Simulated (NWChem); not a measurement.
**AsH3 (arsine) at UHCTH/93/SBKJC-VDZ (density fitting with weigend coulomb fitting, core potential, Cartesian functions)**

Wanted: the energy of AsH3 (arsine). 

Program for the calculation: NWChem 7.3.0.

3 further runs of the same task are left out: 2 that didn't finish, 1 set aside as unsound or not needed.

**The experiment to reproduce.**

From NIST CCCBDB, for the gas: dipole moment 0.2 D.

The results are compared with them further down.

**1. The structure to begin with**

AsH3 has 4 atoms, charge 0, and is taken as a singlet. As SMILES, `[AsH3]`. Geometry: relaxed at PBE0-D4/def2-TZVP.

Bond lengths: As1–H2 1.522 Å, As1–H3 1.522 Å, As1–H4 1.522 Å. Angles: H2–As1–H3 92.0°, H2–As1–H4 92.0°, H3–As1–H4 92.0°.

**2. The energy at UHCTH/93/SBKJC-VDZ (density fitting with weigend coulomb fitting, core potential, Cartesian functions)**

File calc.xyz:

```xyz
4
AsH3
As    -0.215800     0.487600    -0.346000
H      0.349900     0.630300     1.059400
H     -1.068000    -0.705500     0.061100
H      0.933900    -0.412500    -0.774500
```

File calc.nw:

```
start calc
title "AsH3"
memory stack 880 mb heap 220 mb global 1100 mb
charge 0
geometry units angstroms noautosym nocenter noautoz
 load format xyz calc.xyz
end
basis cartesian
 As library "sbkjc vdz ecp"
 H library "sbkjc vdz ecp"
end
ecp
 As library "sbkjc ecp"
end
basis "cd basis" spherical
 As library "weigend coulomb fitting"
 H library "weigend coulomb fitting"
end
dft
 xc hcth
 mult 1
 odft
 grid xfine
 maxiter 200
 mulliken
 print medium
end
task dft energy
```

Started as:

```sh
nwchem calc.nw > calc.out
```

Standard output:

```text
[...]
          Wavefunction type:  spin polarized.
          No. of atoms     :     4
          No. of electrons :     8
[...]
          Charge           :     0
          Spin multiplicity:     1
[...]
          AO basis - number of functions:    14
[...]
              XC Information
              --------------
                        HCTH  Method XC Functional
                         HCTH  Exchange Functional  1.000
                      HCTH  Correlation Functional  1.000
[...]
 d= 0,ls=0.0,diis     1     -8.0015015176 -1.39D+01  1.39D-02  1.55D-02     0.5
[...]
 d= 0,ls=0.0,diis     6     -8.0147729603 -1.47D-10  1.99D-07  3.35D-12     2.4
[...]
         Total DFT energy =       -8.014772960298
      One electron energy =      -22.975330993564
           Coulomb energy =       11.640910100161
    Exchange-Corr. energy =       -2.621948054740
 Nuclear repulsion energy =        5.941595987845
[...]
      Total Density - Mulliken Population Analysis
     ---------------------------------------------
    Atom       Charge   Shell Charges
 -----------   ------   -------------------------------------------------------
    1 As   5     4.99   1.68  2.80  0.18  0.34
    2 H    1     1.00   0.43  0.58
    3 H    1     1.00   0.43  0.58
    4 H    1     1.00   0.43  0.58
[...]
      <S2> =     -0.0000 (Exact =     0.0000)
[...]
```

Run time: 2.9 s. Hardware: 1 thread of Intel Xeon 6975P-C (Granite Rapids), shared host; peak memory 0.13 GiB.

**3. What came out**

Level: UHCTH/93/SBKJC-VDZ (density fitting with weigend coulomb fitting, core potential, Cartesian functions).

| quantity | value |
| --- | --- |
| total energy | -8.01477 Eh |
| dipole moment | 1.59 D |
| HOMO energy | -6.59 eV |
| LUMO energy | 0.22 eV |
| HOMO–LUMO gap | 6.81 eV |

**Reading.** The measured dipole moment is 0.20 D (NIST CCCBDB); the computed value is 1.39 D (694 %) too high.
